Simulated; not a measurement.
# Hf: response to strain

Hf is deformed so: zz strain of -1 %. What stress and forces result, by LAPW, PAW and all-electron datasets made for the crystal?

Computed with an electronic-structure code (DFT LDA, scalar-relativistic, unless a step's input says otherwise).

## Step 1: The system as given

The structure is cubic, space group Fm-3m (No. 225). Conventional cell: a = 4.440 Å, b = 4.440 Å, c = 4.440 Å, α = 90.00°, β = 90.00°, γ = 90.00°. Around Hf (site symmetry m-3m) lie 12 Hf at 3.14 Å.

Structure file:

```cif
data_structure
_symmetry_space_group_name_H-M 'P 1'
_symmetry_Int_Tables_number 1
_cell_length_a 3.1396
_cell_length_b 3.1396
_cell_length_c 3.1396
_cell_angle_alpha 60.000
_cell_angle_beta 60.000
_cell_angle_gamma 60.000
_cell_volume 21.88
loop_
_atom_site_label
_atom_site_type_symbol
_atom_site_fract_x
_atom_site_fract_y
_atom_site_fract_z
_atom_site_occupancy
Hf1 Hf 0.00000 0.00000 0.00000 1
```

## Step 2: After the deformation

Space group Fm-3m before, I4/mmm after.

## Step 3: Full-potential LAPW

input.yaml

```yaml
crystal:
  lattice:
    - [0.0, 2.22, 2.1978]
    - [2.22, 0.0, 2.1978]
    - [2.22, 2.22, 0.0]
  atoms:
    - { symbol: Hf, position: [0.0, 0.0, 0.0] }
kpoints:
  mp_grid: { grid: [13, 13, 13] }
  band_path:
    path:
      - [0.0, 0.0, 0.0]
      - [0.0, 0.5, 0.5]
      - [0.25, 0.75, 0.5]
      - [0.0, 0.5, 0.0]
      - [0.0, 0.0, 0.0]
      - [0.5, 0.5, 0.0]
      - [0.3775380063, 0.6224619937, 0.0]
      - [-0.3775380063, 0.3775380063, 0.0]
      - [0.0, 0.0, 0.0]
    npoints: 5
scf:
  occupations: { method: fermi_dirac, width: 0.03 }
hamiltonian:
  xc: lda
  pseudopotentials: { kind: all_electron, lapw: { basis_error: 0.001 } }
output:
  forces: true
  stress: true
  eigenvalues: true
```

Run with:

```console
> dft run input.yaml --threads 1 --pin off --max-ram 3072MiB --backend cpu --events-out ev --progress --plain --runs-dir out
```

Log (excerpt; [...] marks lines left out):

```text
LAPW: plane waves up to 7.498 Å⁻¹, error target 1.0e-3 eV per atom; small_component_spin mean_spin; Hf in spheres of 1.562 Å, 36 of its electrons in bands, Dirac shells []
[...]
Pseudopotentials: kind: all_electron
Pseudopotential: Hf, LAPW, valence charge 36, Koelling and Harmon's equation, gaussian nucleus
Functional definition: SPW92
[...]
Crystal: 1 atoms, lattice volume = 21.663 Å³
Basis set: ecut = 214.17486375070914 eV, 169 PW (Γ), exchange–correlation at level 2
Bands: 22, of which v1, the nominal top of the filled ones, is band 18 counted from 1 (17 counted from 0)
Symmetry: 16 space group operations
Space group: I4/mmm (ITA 139), of the structure as read, at distance tolerance 2.8e-5 Å
k-points: 196 of 2197
[...]
SCF iter   1: F=—  HF=-410005.948089 eV  |F-HF|=—  |Δ(HF+E_count)|=         —  Δρ=1.79e-2  dr2=4.82e-2  ethr=1.33e-4  ⟨swp⟩=2.9  Hψ=27585  notcnv=0
[...]
SCF iter   8: F=-410005.841111 eV  HF=-410005.841111 eV  |F-HF|=1.04e-8  |Δ(HF+E_count)|=   9.64e-8  Δρ=1.07e-5  dr2=2.42e-8  ethr=2.52e-9  ⟨swp⟩=2.0  Hψ=12970  notcnv=0
[...]
the search or the solves at the SCF's close seem to have found levels that the self-consistency loop had missed (the run counts 1). By its estimate they hold under 1e-12 electrons; where the run keeps them, the occupations were computed again with them
NSCF: frozen V_eff on 41 k-points
SCF converged after 8 iterations
Free energy (F): -410005.841111 eV
[...]
E sigma→0 (E₀):  -410005.838790 eV
Entropy (-TS):   -0.004641 eV (-4.641 meV/atom)
Fermi energy:    20.421296 eV
[...]
--- Forces (eV/Å), atoms counted from 1 ---
  atom   1  Hf     0.00000000     0.00000000    -0.00000000
[...]
--- Stress (GPa, compression-positive) ---
       -4.528641       0.000000       0.000000
        0.000000      -4.528641       0.000000
        0.000000       0.000000      -4.358948
  P = ⅓ Tr σ = -4.4721 GPa (-44.721 kbar)
--- Band table (eV; the first three rows and the last of 196) ---
  k-point 0: bands = ["-180.2664", "-180.2649", "-180.2536", "-180.2536", "-180.2520", "-41.2096", "-9.4484", "-9.4481", "-9.4481", "8.7801", "8.8038", "8.8038", "8.8046", "8.8842", "8.8842", "8.8847", "13.1466", "21.7224", "21.7224", "21.8417", "24.5364", "24.7091"]
[...]
```

Wall time 26 s (1 thread of Arm Neoverse V1, shared host); peak memory 0.39 GiB.

In short: pressure -4.47 GPa; no gap.

## Step 4: Frozen-core PAW

input.yaml

```yaml
crystal:
  lattice:
    - [0.0, 2.22, 2.1978]
    - [2.22, 0.0, 2.1978]
    - [2.22, 2.22, 0.0]
  atoms:
    - { symbol: Hf, position: [0.0, 0.0, 0.0] }
kpoints:
  mp_grid: { grid: [13, 13, 13] }
scf:
  occupations: { method: fermi_dirac, width: 0.03 }
hamiltonian:
  xc: lda
  pseudopotentials: { kind: paw }
output:
  forces: true
  stress: true
  eigenvalues: true
  efg: { contact_densities: true }
  write_density: true
  write_potential: true
  elf: true
  volumetric_format: npy
```

Run with:

```console
> dft run input.yaml --threads 1 --pin off --max-ram 3072MiB --backend cpu --events-out ev --progress --plain --runs-dir out
```

Log (excerpt; [...] marks lines left out):

```text
Hf: output.efg is read without spin–orbit coupling, which moves field gradients at and beside such atoms by some per cent and up to a factor of two; PAW files take it under magnetization.noncollinear and magnetization.spin_orbit
[...]
Pseudopotentials: kind: paw
Pseudopotential: Hf, paw, valence charge 26, recommended cutoff 420 eV (normal)
[... 1 set-up line as earlier in the session ...]
[...]
Crystal: 1 atoms, lattice volume = 21.663 Å³
Basis set: ecut = 420 eV, 411 PW (Γ)
Bands: 17, of which v1, the nominal top of the filled ones, is band 13 counted from 1 (12 counted from 0)
[... 2 set-up lines as earlier in the session ...]
k-points: 196 of 2197
[...]
SCF iter   1: F=—  HF=-15476.780908 eV  |F-HF|=—  |Δ(HF+E_count)|=         —  Δρ=4.02e-3  dr2=1.28e-3  ethr=1.77e-3  ⟨swp⟩=5.6  Hψ=14452  notcnv=0
[...]
SCF converged after 6 iterations
Free energy (F): -15476.780751 eV
[...]
E sigma→0 (E₀):  -15476.778429 eV
Entropy (-TS):   -0.004644 eV (-4.644 meV/atom)
Fermi energy:    20.089718 eV
[...]
--- Forces (eV/Å), atoms counted from 1 ---
  atom   1  Hf     0.00000000     0.00000000     0.00000000
[...]
--- Stress (GPa, compression-positive) ---
       -4.563061       0.000000       0.000000
        0.000000      -4.563061       0.000000
        0.000000       0.000000      -4.392817
  P = ⅓ Tr σ = -4.5063 GPa (-45.063 kbar)
--- PAW observables at the nuclei: V_zz in 10²¹ V/m², potentials from the cell's mean, atoms counted from 1 ---
  atom   1  Hf V_zz =    +1.226923   η = 0.0000   by run symmetry: allowed
            electrostatic potential = -14184.529442 V   contact ρ = 7500285.143361 e/Å³
--- Band table (eV; the first three rows and the last of 196) ---
  k-point 0: bands = ["-41.5439", "-9.7826", "-9.7822", "-9.7822", "8.4432", "8.4669", "8.4669", "8.4677", "8.5472", "8.5472", "8.5476", "12.8155", "21.3917", "21.3917", "21.5111", "24.2051", "24.3777"]
[...]
```

Run time: 7.7 s. Hardware: 1 thread of Arm Neoverse V1, shared host; peak memory 0.4 GiB.

Read from it: pressure -4.51 GPa; no gap; Vzz Hf 1.23 (η = 0.00) (10²¹ V/m²).

The fields are shown in the conventional cell of this run's space group, carried over from its grid by interpolation.

Density in a lattice plane of the grid's cell (edges 3.14 and 4.40 Å, at 0.000 of the third edge), which holds Hf.

Values in e/Å³, 12 rows by 8 columns:
```
19.80 10.21  1.60  0.28  0.20  0.28  1.60 10.21
 4.08  2.22  0.53  0.23  0.20  0.23  0.53  2.22
 0.47  0.35  0.23  0.20  0.20  0.20  0.23  0.35
 0.17  0.17  0.18  0.19  0.20  0.19  0.18  0.17
 0.15  0.16  0.17  0.19  0.20  0.19  0.17  0.16
 0.15  0.15  0.16  0.18  0.20  0.18  0.16  0.15
 0.15  0.16  0.17  0.19  0.20  0.19  0.17  0.16
 0.17  0.17  0.18  0.19  0.20  0.19  0.18  0.17
 0.47  0.35  0.23  0.20  0.20  0.20  0.23  0.35
 4.08  2.22  0.53  0.23  0.20  0.23  0.53  2.22
19.80 10.21  1.60  0.28  0.20  0.28  1.60 10.21
35.59 18.27  2.63  0.32  0.20  0.32  2.63 18.27
```
Columns run along the first of these edges and rows up along the second, over one cell in 8 and 12 even steps from the bottom left corner. Atoms in the plane (fractional): Hf at (0.00, 0.00).

ELF in the same plane.

Ten even steps from '0' (0.16) to '9' (0.84):
```
999973101110137999
999852002320025899
876521024542012567
332100246664200123
000002356765320000
000123466666432100
222334455555443322
555544333333344555
776543221112234567
776543211111234567
776543221112234567
555544333333344555
222334455555443322
000123466666432100
000002356765320000
332100246664200123
876521024542012567
999852002320025899
999973101110137999
899974100100147999
```
Columns run along the first of these edges and rows up along the second, over one cell in 18 and 20 even steps from the bottom left corner. Atoms in the plane (fractional): Hf at (0.00, 0.00).

Both are smooth fields of the valence electrons: close to the nuclei they are not physical.

The highest ELF values outside the cores: 0.69 between the atoms, 2.2 Å from Hf.

## Step 5: Datasets made for this crystal

input.yaml, as its differences from that of step 4:

```diff
@@ -13,3 +13,3 @@
   xc: lda
-  pseudopotentials: { kind: paw }
+  pseudopotentials: { kind: all_electron, datasets: crystal }
 output:
@@ -19,5 +19 @@
   efg: { contact_densities: true }
-  write_density: true
-  write_potential: true
-  elf: true
-  volumetric_format: npy
```

Run with:

```console
> dft run input.yaml --threads 1 --pin off --max-ram 3072MiB --backend cpu --events-out ev --progress --plain --runs-dir out
```

Log (excerpt; [...] marks lines left out):

```text
[...]
band count auto-derived: 18 (N_el = 26.0; filled up to band 13; 17 by the electrons, moments and atoms)
Hf: output.efg is read without spin–orbit coupling, which moves field gradients at and beside such atoms by some per cent and up to a factor of two; PAW files take it under magnetization.noncollinear and magnetization.spin_orbit
[...]
[... 1 set-up line as earlier in the session ...]
Pseudopotential: Hf, paw, valence charge 26, recommended cutoff 400 eV (normal), Koelling and Harmon's equation, gaussian nucleus
[... 1 set-up line as earlier in the session ...]
[...]
Crystal: 1 atoms, lattice volume = 21.663 Å³
Basis set: ecut = 400 eV, 403 PW (Γ)
Bands: 18, of which v1, the nominal top of the filled ones, is band 13 counted from 1 (12 counted from 0)
[... 2 set-up lines as earlier in the session ...]
k-points: 196 of 2197
[...]
Fermi energy:    20.421233 eV
[...]
  The terms above E_closure are by the made datasets' own strengths, without shells solved beside the bands.
--- Forces (eV/Å), atoms counted from 1 ---
  atom   1  Hf     0.00000000     0.00000000     0.00000000
[...]
--- Stress (GPa, compression-positive) ---
       -4.530614       0.000000       0.000000
        0.000000      -4.530614       0.000000
        0.000000       0.000000      -4.360770
  P = ⅓ Tr σ = -4.4740 GPa (-44.740 kbar)
--- PAW observables at the nuclei: V_zz in 10²¹ V/m², potentials from the cell's mean, atoms counted from 1 ---
  atom   1  Hf V_zz =    +1.230348   η = 0.0000   by run symmetry: allowed
            electrostatic potential = -14178.619640 V   contact ρ = 7496633.346563 e/Å³
--- Band table (eV; the first three rows and the last of 196) ---
  k-point 0: bands = ["-41.2096", "-9.4483", "-9.4481", "-9.4481", "8.7797", "8.8041", "8.8041", "8.8050", "8.8842", "8.8842", "8.8847", "13.1466", "21.7223", "21.7223", "21.8416", "24.5366"]
[...]
```

Wall time 19 s (1 thread of Arm Neoverse V1, shared host); peak memory 0.53 GiB.

This run gives: pressure -4.47 GPa; no gap; Vzz Hf 1.23 (η = 0.00) (10²¹ V/m²).

## Step 6: Stress and forces compared

Stress (GPa, compression positive):

```csv
method,xx,yy,zz,yz,xz,xy
LAPW,-4.53,-4.53,-4.36,0.00,0.00,0.00
PAW,-4.56,-4.56,-4.39,0.00,0.00,0.00
crystal datasets,-4.53,-4.53,-4.36,0.00,0.00,0.00
```

```
          method  pressure (GPa)  Vzz Hf (10²¹ V/m²)  SCF cycles, all passes
            LAPW           -4.47                   –                       8
             PAW           -4.51                1.23                       6
crystal datasets           -4.47                1.23                       9
```

## Step 7: Outcome

| quantity | value |
| --- | --- |
| pressure | LAPW -4.47, PAW -4.51, crystal datasets -4.47 GPa |
| largest shear or deviatoric stress (LAPW) | 0.11 GPa |

What this shows: The largest part of the stress beyond the pressure is 0.11 GPa in size, in the zz component. No run of the undeformed cell stands beside it, so the pressure holds what the given cell had before the change. PAW: stress within 0.03 GPa of LAPW. Crystal datasets: stress within 0.01 GPa of LAPW. Spin-orbit coupling is left out, though the cell holds Hf; in elements this heavy it can shift bands and gaps by tenths of an eV.
